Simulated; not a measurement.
# CrAgSe2: relaxation and properties

The task, for CrAgSe2: find the equilibrium cell.

Computed with an electronic-structure code (DFT r2SCAN, scalar-relativistic, plane waves, PAW, unless a step's input says otherwise).

**The experiment to reproduce.**

From “The planar triangular S=3/2 magnet AgCrSe2: magnetic frustration, short range correlations, and field tuned anisotropic cycloidal magnetic order”, 2021, arxiv:2109.02582, for a bulk crystal of CrAgSe2 at 300 K: lattice constant a 3.6824 ± 0.0003 Å; lattice constant c 21.233 ± 0.001 Å.

The results are compared with them further down.

## (1) The starting structure

Symmetry: R3m, No. 160, trigonal system. The conventional cell has a = 3.682 Å, b = 3.682 Å, c = 21.230 Å, α = 90.00°, β = 90.00°, γ = 120.00°. Cr (site symmetry 3m) has 6 Se at 2.46 to 2.59 Å in its first shell of neighbours. Ag (site symmetry 3m) is surrounded by 4 Se at 2.46 to 2.85 Å. Se (site symmetry 3m) is surrounded by 1 Ag at 2.46 Å and 3 Cr at 2.59 Å. Se (site symmetry 3m) is surrounded by 3 Cr at 2.46 Å and 3 Ag at 2.85 Å.

Structure file:

```
CELL_PARAMETERS angstrom
1.84100 1.06290 7.07667
-1.84100 1.06290 7.07667
0.00000 -2.12580 7.07667
ATOMIC_POSITIONS crystal
Cr 0.00000 0.00000 0.00000
Ag 0.14800 0.14800 0.14800
Se 0.26400 0.26400 0.26400
Se 0.72500 0.72500 0.72500
```

Source of the structure: the Crystallography Open Database.

## (2) A first look at the start

input.yaml reads:

```yaml
crystal:
  lattice:
    - [1.8409988013, 1.0629011535, 7.07667]
    - [-1.8409988013, 1.0629011535, 7.07667]
    - [0.0, -2.125802307, 7.07667]
  atoms:
    - { symbol: Cr, position: [0.0, 0.0, 0.0], spin: 3.0 }
    - { symbol: Ag, position: [0.148, 0.148, 0.148] }
    - { symbol: Se, position: [0.264, 0.264, 0.264] }
    - { symbol: Se, position: [0.725, 0.725, 0.725] }
basis:
  ecutwfc: 500
kpoints:
  mp_grid: { grid: [6, 6, 6] }
hamiltonian:
  xc: r2scan
scf:
  occupations: { method: gaussian, width: 0.1 }
  lower_state_search: "off"
output:
  forces: true
  stress: true
  eigenvalues: true
  populations: true
magnetization:
  spin_polarized: true
```

Started as:

```bash
dft run input.yaml --threads 1 --pin off --max-ram 2560MiB --backend cpu --events-out ev --progress --plain --runs-dir out
```

The program printed, cut to the lines that bear on the results:

```text
[...]
this state was not tested for a lower state beside it, because the mixer in use, unlike msr1, does not test its closes by its own steps (another_mixer; see scf.mixing.algorithm and scf.lower_state_search)
SCF converged after 15 iterations
Magnetization: 3.0000 μB (34.0000 up, 31.0000 down)
Absolute magnetization: 3.5084 μB (∫|ρ↑−ρ↓|, with the PAW one-centre terms)
Spin contamination: 0.0983 ħ² per cell (⟨S²⟩ above its minimum at these occupations)
Per-site moments (μB) at R_I (Å): [(2.856626431263739, 1.0148432889235357), (-0.0026702707601402955, 1.0158559785000003), (-0.09586556904585086, 1.0158559785000003), (-0.05372920594557301, 1.0148432889235357)]
Free energy (F): -21945.041538 eV
[...]
E sigma→0 (E₀):  -21945.041538 eV
Entropy (-TS):   -0.000000 eV (-0.000 meV/atom)
Fermi energy:    11.075924 eV
[...]
--- Forces (eV/Å), atoms counted from 1 ---
  atom   1  Cr     0.00000000     0.00000000    -1.89327626
  atom   2  Ag     0.00000000    -0.00000000    -0.39350205
  atom   3  Se     0.00000000    -0.00000000     1.04142058
  atom   4  Se     0.00000000    -0.00000000     1.24537403
[...]
--- Stress (GPa, compression-positive) ---
        2.079088      -0.000000       0.000000
        0.000000       2.079088      -0.000000
        0.000000      -0.000000       2.012192
  P = ⅓ Tr σ = 2.0568 GPa (20.568 kbar)
--- Band table (eV; the first three rows and the last of 64) ---
[...]
--- Löwdin populations: 4 sites ---
  site symbol       q [e]    m [muB]
     0     Cr     13.2606     3.1845
     1     Ag     18.4813     0.0077
     2     Se     16.4874    -0.1576
     3     Se     16.5532    -0.0810
  spilling = 0.003345 (of n_electrons = 65.000000)
```

It took 97 s on 1 thread of Arm Neoverse V1, shared host; peak memory 0.59 GiB.

Site by site:

```
atom  moment in the atom's sphere (μB)  Löwdin electrons
 Cr1                              2.86             13.26
 Ag2                              0.00             18.48
 Se3                             -0.10             16.49
 Se4                             -0.05             16.55
```

The Löwdin counts miss 0.22 of the 65 electrons, which the atomic orbitals do not span, so they are no charges.

The probe gives pressure 2.1 GPa, largest force 1.89 eV/Å, gap on this mesh 0.58 eV. Stress or forces are large, so a loose relaxation on a coarse mesh comes first.

## (3) Coarse relaxation

Edit input.yaml of step 2 so:

```diff
@@ -6,3 +6,3 @@
   atoms:
-    - { symbol: Cr, position: [0.0, 0.0, 0.0], spin: 3.0 }
+    - { symbol: Cr, position: [0.0, 0.0, 0.0], spin: 3.14 }
     - { symbol: Ag, position: [0.148, 0.148, 0.148] }
@@ -18,3 +18,2 @@
   occupations: { method: gaussian, width: 0.1 }
-  lower_state_search: "off"
 output:
@@ -26 +25,6 @@
   spin_polarized: true
+relax:
+  adjacent_minimum: "off"
+  f_tol: 0.05
+  max_steps: 80
+  cell: { stress_tol: 0.5 }
```

Started as:

```bash
dft run input.yaml --threads 1 --pin off --max-ram 2560MiB --backend cpu --events-out ev --progress --plain --runs-dir out
```

The program printed:

```text
Warning: RAYON_NUM_THREADS=1 ignored (pool sized by the plan → 1); use --threads N
basis.fft_grid_basis auto: the FFT boxes are laid along the combinations [[1, 0, -1], [0, 1, -1], [0, 0, 1]] of the cell's own vectors, 3.682, 3.682 and 7.389 Å long. The dense box has 27×27×54 points. Along the cell's own vectors, as sized, it would have 54×54×54, 4.00 times as many. Of the 6 symmetry operations that the crystal satisfies within crystal.symmetry.tolerance (time reversal apart; of a slab, those that keep its plane) the dense box along the cell's own vectors carries 6, and the one as laid loses 4 of those. basis.fft_grid_basis: typed keeps the cell's own vectors: state it where this run's energies or levels are differenced outside the engine with another run's, or held beside a run that keeps those vectors.
Engine: dft, aarch64-unknown-linux-gnu
Pseudopotentials: kind: paw
Pseudopotential: Cr, paw, valence charge 14, recommended cutoff 500 eV (meta_gga), Cr.paw
Pseudopotential: Ag, paw, valence charge 19, recommended cutoff 500 eV (meta_gga), Ag.paw
Pseudopotential: Se, paw, valence charge 16, recommended cutoff 500 eV (meta_gga), Se.paw
Functional definition: r2SCAN
  parameter k0 = 0.174
  parameter k1 = 0.065
  parameter a1 = 4.9479
  exchange = r2scan_x(k0 = k0, k1 = k1, a1 = a1)
  correlation = r2scan_c
Crystal: 4 atoms, lattice volume = 83.086 Å³
Basis set: ecut = 500 eV, 2125 PW (Γ), FFT grids on a1−a3, a2−a3, a3, exchange–correlation on 108×108×216 points (64 copies of the dense FFT grid, shifted against one another)
Bands: 41, of which v1, the nominal top of the filled ones, is band 33 counted from 1 (32 counted from 0)
Symmetry: 6 space group operations
Space group: R3m (ITA 160), of the structure as read, at distance tolerance 4.4e-5 Å
Magnetic group: BNS 160.65 (UNI 1295), of the structure as read, at distance tolerance 4.4e-5 Å
k-points: 32 of 216 (time reversal used)
Non-local potential: Cr, projectors of the file, l = 0: 3, l = 1: 2, l = 2: 3, l = 3: 1
Non-local potential: Ag, projectors of the file, l = 0: 3, l = 1: 2, l = 2: 2, l = 3: 1
Non-local potential: Se, projectors of the file, l = 0: 2, l = 1: 2, l = 2: 3, l = 3: 1
PAW form: soft (Blöchl's): semilocal exchange-correlation on the pseudo side does not see the compensation charge
PAW frozen core: Cr, regenerated for the run's functional (the file was generated under x = pbe(κ = 0.804, μ = 0.2195149727645171), c = pbe(β = 0.06672455060314922))
PAW frozen core: Ag, regenerated for the run's functional (the file was generated under x = pbe(κ = 0.804, μ = 0.2195149727645171), c = pbe(β = 0.06672455060314922))
PAW frozen core: Se, regenerated for the run's functional (the file was generated under x = pbe(κ = 0.804, μ = 0.2195149727645171), c = pbe(β = 0.06672455060314922))
PAW one-centre angular grid: Cr, 590 points (default); XC on 160 Gauss nodes
PAW one-centre angular grid: Ag, 590 points (default); XC on 160 Gauss nodes
PAW one-centre angular grid: Se, 590 points (default); XC on 160 Gauss nodes
Initial density: superposition of atomic densities (chi_scale 0.1, normalization cell, long waves kept (reshape's long-wave potential 0.12 eV rms))
Starting moments: Σ|m| = 3.14 μB on 1 of 4 sites
Initial wavefunctions: pseudopotential atomic-orbital guess
Functional: x = r2scan, c = r2scan; τ floored in thin density (d = 2e-4 eV/Å³)
SCF iter   1: F=—  HF=-21945.321976 eV  |F-HF|=—  |Δ(HF+E_count)|=         —  Δρ=3.95e-2 (↑3.95e-2 ↓1.92e-2)  dr2=4.58e0  dr2_τ=2.03e-2  dr2_m=3.60e-1  M=3.008 μB ∫|m|=3.497 μB  β_m=1.00  ethr=3.10e-3  ⟨swp⟩=5.5  Hψ=8894  notcnv=0  defer=1
Mixer restart at iter 1: flushing history
preconditioner: auto → Resta (q_TF=auto, 2.619 Å⁻¹)  ε∞=6.8  [insulator: Δε(μ)=0.109 eV  Ē_g=9.147 eV  σ=0.100 eV  W_gap=0.53  n_scr=28 (ndim 8)  ℏωp=21.9 eV  f_vac=0.044  D(μ)=0.17/eV (n_scr^D=0)  ε∞_Penn≈6.8]
spin=Collinear: Resta preconditioning applied to the charge; magnetization (m = ρ↑ − ρ↓) channel mixes plain (no charge-response kernel on spin).
SCF iter   2: F=—  HF=-21945.085752 eV  |F-HF|=—  |Δ(HF+E_count)|=   2.36e-1  Δρ=1.38e-2 (↑1.38e-2 ↓1.30e-2)  dr2=1.46e0  dr2_τ=3.14e-3  dr2_m=8.78e-3  M=3.000 μB ∫|m|=3.505 μB  β_m=1.00  ethr=3.10e-3  ⟨swp⟩=2.0  Hψ=4458  notcnv=0  defer=180  κ⁻¹=1.0e0(r=1)
SCF iter   3: F=—  HF=-21944.957755 eV  |F-HF|=—  |Δ(HF+E_count)|=   1.28e-1  Δρ=8.83e-3 (↑8.79e-3 ↓8.83e-3)  dr2=3.71e-1  dr2_τ=1.77e-3  dr2_m=5.73e-4  M=3.000 μB ∫|m|=3.492 μB  β_m=1.00  ethr=2.24e-3  ⟨swp⟩=2.0  Hψ=3021  notcnv=0  defer=180  κ⁻¹=7.9e-2(r=2)
SCF iter   4: F=—  HF=-21944.999802 eV  |F-HF|=—  |Δ(HF+E_count)|=   4.20e-2  Δρ=5.82e-3 (↑4.20e-3 ↓5.82e-3)  dr2=7.56e-2  dr2_τ=5.46e-4  dr2_m=1.48e-3  M=3.000 μB ∫|m|=3.499 μB  β_m=1.00  ethr=5.71e-4  ⟨swp⟩=2.1  Hψ=3694  notcnv=0  defer=175  κ⁻¹=1.0e-2(r=3)
SCF iter   5: F=—  HF=-21945.040509 eV  |F-HF|=—  |Δ(HF+E_count)|=         —  Δρ=1.94e-3 (↑1.94e-3 ↓1.72e-3)  dr2=1.16e-2  dr2_τ=1.22e-4  dr2_m=1.68e-4  M=3.000 μB ∫|m|=3.519 μB  β_m=1.00  ethr=1.16e-4  ⟨swp⟩=2.0  Hψ=4577  notcnv=0  defer=175
Mixer restart at iter 5: flushing history
SCF iter   6: F=—  HF=-21945.040934 eV  |F-HF|=—  |Δ(HF+E_count)|=   4.25e-4  Δρ=1.53e-3 (↑1.53e-3 ↓1.38e-3)  dr2=8.43e-3  dr2_τ=5.69e-5  dr2_m=2.26e-5  M=3.000 μB ∫|m|=3.515 μB  β_m=1.00  ethr=1.78e-5  ⟨swp⟩=1.0  Hψ=2720  notcnv=0  defer=175  κ⁻¹=1.0e0(r=1)
SCF iter   7: F=—  HF=-21945.040881 eV  |F-HF|=—  |Δ(HF+E_count)|=   5.28e-5  Δρ=5.81e-4 (↑5.06e-4 ↓5.81e-4)  dr2=4.44e-4  dr2_τ=7.33e-6  dr2_m=1.42e-4  M=3.000 μB ∫|m|=3.508 μB  β_m=1.00  ethr=1.30e-5  ⟨swp⟩=2.0  Hψ=4457  notcnv=0  defer=175  κ⁻¹=3.1e-2(r=2)
SCF iter   8: F=—  HF=-21945.041073 eV  |F-HF|=—  |Δ(HF+E_count)|=   1.92e-4  Δρ=4.40e-4 (↑4.40e-4 ↓2.23e-4)  dr2=3.71e-4  dr2_τ=3.16e-6  dr2_m=2.28e-5  M=3.000 μB ∫|m|=3.511 μB  β_m=1.00  ethr=6.84e-7  ⟨swp⟩=2.0  Hψ=4695  notcnv=0  defer=175  κ⁻¹=7.7e-3(r=3)
SCF iter   9: F=—  HF=-21945.041343 eV  |F-HF|=—  |Δ(HF+E_count)|=   2.70e-4  Δρ=2.87e-4 (↑2.87e-4 ↓1.71e-4)  dr2=2.29e-4  dr2_τ=1.10e-6  dr2_m=6.01e-6  M=3.000 μB ∫|m|=3.514 μB  β_m=1.00  ethr=5.71e-7  ⟨swp⟩=1.3  Hψ=2654  notcnv=0  defer=175  κ⁻¹=1.3e-3(r=4)
SCF iter  10: F=—  HF=-21945.041522 eV  |F-HF|=—  |Δ(HF+E_count)|=   1.79e-4  Δρ=9.31e-5 (↑9.31e-5 ↓8.33e-5)  dr2=2.28e-5  dr2_τ=3.55e-7  dr2_m=6.44e-7  M=3.000 μB ∫|m|=3.518 μB  β_m=1.00  ethr=3.52e-7  ⟨swp⟩=2.0  Hψ=4640  notcnv=0  defer=175  κ⁻¹=1.2e-4(r=5)
SCF iter  11: F=—  HF=-21945.041531 eV  |F-HF|=—  |Δ(HF+E_count)|=   8.41e-6  Δρ=4.64e-5 (↑3.92e-5 ↓4.64e-5)  dr2=4.97e-6  dr2_τ=1.07e-7  dr2_m=7.76e-8  M=3.000 μB ∫|m|=3.517 μB  β_m=1.00  ethr=3.51e-8  ⟨swp⟩=2.0  Hψ=4189  notcnv=0  defer=175  κ⁻¹=5.4e-5(r=6)
SCF iter  12: F=—  HF=-21945.041536 eV  |F-HF|=—  |Δ(HF+E_count)|=   5.95e-6  Δρ=1.93e-5 (↑1.75e-5 ↓1.93e-5)  dr2=9.90e-7  dr2_τ=1.09e-8  dr2_m=2.45e-8  M=3.000 μB ∫|m|=3.516 μB  β_m=1.00  ethr=7.65e-9  ⟨swp⟩=2.0  Hψ=4192  notcnv=0  defer=175  κ⁻¹=1.5e-5(r=7)
SCF iter  13: F=—  HF=-21945.041538 eV  |F-HF|=—  |Δ(HF+E_count)|=   1.40e-6  Δρ=1.09e-5 (↑1.09e-5 ↓1.04e-5)  dr2=3.42e-7  dr2_τ=3.53e-9  dr2_m=8.89e-9  M=3.000 μB ∫|m|=3.516 μB  β_m=1.00  ethr=1.52e-9  ⟨swp⟩=2.0  Hψ=4640  notcnv=0  defer=175  κ⁻¹=3.3e-6(r=8)
SCF iter  14: F=—  HF=-21945.041538 eV  |F-HF|=—  |Δ(HF+E_count)|=   3.11e-7  Δρ=5.66e-6 (↑4.37e-6 ↓5.66e-6)  dr2=8.29e-8  dr2_τ=5.70e-10  dr2_m=5.70e-9  M=3.000 μB ∫|m|=3.517 μB  β_m=1.00  ethr=5.27e-10  ⟨swp⟩=2.0  Hψ=3466  notcnv=0  defer=175  κ⁻¹=2.1e-6(r=8)
SCF iter  15: F=-21945.041538 eV  HF=-21945.041538 eV  |F-HF|=3.54e-9  |Δ(HF+E_count)|=   8.39e-9  Δρ=3.53e-6 (↑3.53e-6 ↓2.12e-6)  dr2=2.11e-8  dr2_τ=3.00e-10  dr2_m=1.56e-9  M=3.000 μB ∫|m|=3.516 μB  ethr=1.28e-10  ⟨swp⟩=8.0  Hψ=11181  notcnv=0
SCF 1 converged in 15 iterations: F = -21945.041538 eV  dr2 = 2.11e-8
relax step   1: F+E_penalty+E_count = -21945.04153820 eV  Δ(F+E_penalty+E_count) = +0.000e0 eV  max|allowed force component| = 1.893e0 eV/Å  Δτ_max = 0.0000 Å  P = +2.057 GPa  Ω = 83.086 Å³  (15 SCF iters, dr2 threshold 1.00e-7 eV, accepted)
[... 22 lines left out ...]
relax step   2: F+E_penalty+E_count = -21945.21362975 eV  Δ(F+E_penalty+E_count) = -1.721e-1 eV  max|allowed force component| = 3.965e-1 eV/Å  Δτ_max = 0.1044 Å  P = +0.871 GPa  Ω = 84.239 Å³  energy of the carried Pulay correction = -3.141e-4 eV  (13 SCF iters, dr2 threshold 4.00e-7 eV, accepted)
[... 17 lines left out ...]
relax step   3: F+E_penalty+E_count = -21945.22390086 eV  Δ(F+E_penalty+E_count) = -1.027e-2 eV  max|allowed force component| = 1.546e-1 eV/Å  Δτ_max = 0.0598 Å  P = +0.395 GPa  Ω = 84.071 Å³  energy of the carried Pulay correction = -2.686e-4 eV  (12 SCF iters, dr2 threshold 4.00e-7 eV, accepted)
[... 13 lines left out ...]
relax step   4: F+E_penalty+E_count = -21945.22734953 eV  Δ(F+E_penalty+E_count) = -3.449e-3 eV  max|allowed force component| = 1.683e-2 eV/Å  Δτ_max = 0.0191 Å  P = -0.055 GPa  Ω = 84.822 Å³  energy of the carried Pulay correction = -4.712e-4 eV  (7 SCF iters, dr2 threshold 4.00e-7 eV, accepted)
[... 15 lines left out ...]
relax step   5: F+E_penalty+E_count = -21945.22785871 eV  Δ(F+E_penalty+E_count) = -5.092e-4 eV  max|allowed force component| = 1.686e-2 eV/Å  Δτ_max = 0.0000 Å  P = -0.050 GPa  Ω = 84.822 Å³  stress off target by 8.85e-2 GPa  SCF on the basis re-selected at this cell (its energy is not comparable with the rows above)  (9 SCF iters)
basis re-selected at this cell: Δ(F+E_penalty+E_count) = -5.092e-4 eV, ΔP = +0.004 GPa vs the last step (what re-selecting the basis moved, of the pressure what is left beyond the Pulay correction that the steps carried, after the strain that the cell walked since its last selection, with what the two solves' SCF thresholds leave and, on support functions, any second-order correction that the steps lacked; it is no measure of the basis error at this ecutwfc). The dense FFT grid was sized anew with the basis: this SCF ran on 30×30×54 points, the steps before it on 27×27×54, so part of this shift can come from that change (see relax.cell in the input reference). This SCF's stress stands 8.85e-2 GPa from its target on what of the cell is left free (relax.cell.stress_tol is 5.00e-1 GPa) and its largest allowed force component is 1.69e-2 eV/Å (relax.f_tol is 5.00e-2 eV/Å): within both
SCF converged after 9 iterations
Stability not checked: this state was not tested for a lower state beside it, because the mixer in use, unlike msr1, does not test its closes by its own steps (another_mixer; see scf.mixing.algorithm and scf.lower_state_search)
Magnetization: 3.0000 μB (34.0000 up, 31.0000 down)
Absolute magnetization: 3.5734 μB (∫|ρ↑−ρ↓|, with the PAW one-centre terms)
Spin contamination: 0.1081 ħ² per cell (⟨S²⟩ above its minimum at these occupations)
Per-site moments (μB) at R_I (Å): [(2.9338562849477876, 1.041644227344555), (-0.009996480318435145, 1.043601180228912), (-0.11192471794029552, 1.041644227344555), (-0.07169607290225531, 1.0641934050520387)]
Free energy (F): -21945.227859 eV
Harris-Foulkes:  -21945.227859 eV  (|F-HF|=8.73e-11)
Internal energy: -21945.227859 eV  (E = F + TS)
E sigma→0 (E₀):  -21945.227859 eV
Entropy (-TS):   -0.000000 eV (-0.000 meV/atom)
Fermi energy:    10.668104 eV
--- Per-component energies (eV) ---
  E_band       = -1366.211037
  E_kinetic    = 1108.177141
  E_local      = -9329.011779  (includes V_loc(G=0)·N_el)
  E_nonlocal   = -1023.906288
  E_hartree    = 4388.055713
  E_xc         = -510.864684
  E_vxc        = -671.381435  (∫ρ·V_xc dr)
  E_paw        = -8980.413513  (= ΣΔE_a)
  E_vpaw       = -267.714524  (= ΣTr[D̂ρ^β])
  E_aug_tail   = -0.000135  (compensation charges beyond the density's cutoff)
  E_vtau       = 41.515543  (kinetic-family band-sum trace: ∫τ·v_τ [+ j·A + Jᵃ·Aᵃ] dr)
  E_ewald      = -7592.953135
  E_core_change = -4.311179  (= ΣΔE_core)
  E_smearing   = -0.000000  (= −TS)
  E_closure    = 0.000000  (closes the sum)
  Σ components = -21945.227859   (vs F -21945.227859, Δ=0.00e0)
--- Forces (eV/Å), atoms counted from 1 ---
  atom   1  Cr    -0.00000000     0.00000000    -0.01560580
  atom   2  Ag    -0.00000000     0.00000000    -0.01189152
  atom   3  Se    -0.00000000     0.00000000     0.01686256
  atom   4  Se     0.00000000     0.00000000     0.01063017
  max |Σ_I F_I| component: 4.59e-6 eV/Å
--- Stress (GPa, compression-positive) ---
       -0.031157       0.000000       0.000000
        0.000000      -0.031157       0.000000
        0.000000       0.000000      -0.088467
  P = ⅓ Tr σ = -0.0503 GPa (-0.503 kbar)
--- Band table (eV; the first three rows and the last of 64) ---
  k-point 0 ↑: bands = ["-83.3950", "-65.6186", "-46.0860", "-46.0244", "-46.0244", "-37.9348", "-37.9348", "-37.9318", "-37.9219", "-37.9219", "-37.7967", "-37.7880", "-37.7880", "-37.7571", "-37.7571", "-35.8017", "-35.7956", "-35.7956", "-4.1637", "-2.8263", "4.2971", "5.7690", "6.1321", "6.1321", "6.5098", "6.5098", "7.0569", "7.0569", "8.4619", "8.4619", "8.5974", "9.4551", "10.3399", "10.3399", "12.3162", "12.5572", "12.5572", "15.7904", "17.8403", "18.2984", "18.2984"]
[... 3 lines left out ...]
--- Relaxed structure (4 steps of the walk, 4 accepted, 1 SCFs on fresh bases) ---
  F+E_penalty+E_count = -21945.22785871 eV   max|allowed force component| = 1.686e-2 eV/Å   (the final SCF, on the basis selected at the relaxed cell)
  cell:  # Å, volume = 84.8216 Å³
    - [1.864879772695411, 1.076688838771984, 7.040668727976911]
    - [-1.864879772695411, 1.076688838771984, 7.040668727976911]
    - [4.4772816613786664e-34, -2.153377677543967, 7.040668727976911]
  atoms:
    - { symbol: Cr, position: [-0.004733635627945466, -0.004733635627945466, -0.004733635627945472] }
    - { symbol: Ag, position: [0.14637848926389713, 0.14637848926389713, 0.1463784892638971] }
    - { symbol: Se, position: [0.26615604415473554, 0.26615604415473554, 0.2661560441547356] }
    - { symbol: Se, position: [0.7291991022093128, 0.7291991022093128, 0.7291991022093129] }
--- Löwdin populations: 4 sites ---
  site symbol       q [e]    m [muB]
     0     Cr     13.2253     3.2360
     1     Ag     18.4692     0.0055
     2     Se     16.4735    -0.1826
     3     Se     16.6132    -0.1029
  spilling = 0.003367 (of n_electrons = 65.000000)
```

Run time: 5.8 min. Hardware: 1 thread of Arm Neoverse V1, shared host; peak memory 0.68 GiB.

The steps of the relaxation:

| step | E - E(step 1) (eV/cell) | largest force component (eV/Å) | pressure (GPa) | volume (Å³) |
| --- | --- | --- | --- | --- |
| 1 | 0.0000 | 1.8933 | 2.06 | 83.09 |
| 2 | -0.1721 | 0.3965 | 0.87 | 84.24 |
| 3 | -0.1824 | 0.1546 | 0.40 | 84.07 |
| 4 | -0.1858 | 0.0168 | -0.05 | 84.82 |
| 5 | -0.1863 | 0.0169 | -0.05 | 84.82 |

Step 1 is the start. Step 5 repeats the geometry before it on a plane-wave basis chosen anew for that cell, so its energy need not be comparable with the rows above.

Lengths and angles in the start's conventional setting:

|  | before | after | change |
| --- | --- | --- | --- |
| a (Å) | 3.682 | 3.730 | +1.3 % |
| b (Å) | 3.682 | 3.730 | +1.3 % |
| c (Å) | 21.230 | 21.122 | -0.5 % |
| volume (Å³/atom) | 20.77 | 21.21 | +2.1 % |
| shortest distance (Å) | 2.460 | 2.525 | +2.6 % |
| space group (0.01 Å) | R3m | R3m | same |

The run keeps the 6 symmetry operations of the start, so it could not have lowered the symmetry.

Per atom:

```
atom  moment in the atom's sphere (μB)  Löwdin electrons
 Cr1                              2.93             13.23
 Ag2                             -0.01             18.47
 Se3                             -0.11             16.47
 Se4                             -0.07             16.61
```

The Löwdin counts miss 0.22 of the 65 electrons, which the atomic orbitals do not span, so they are no charges.

[end of part 1 of 2]
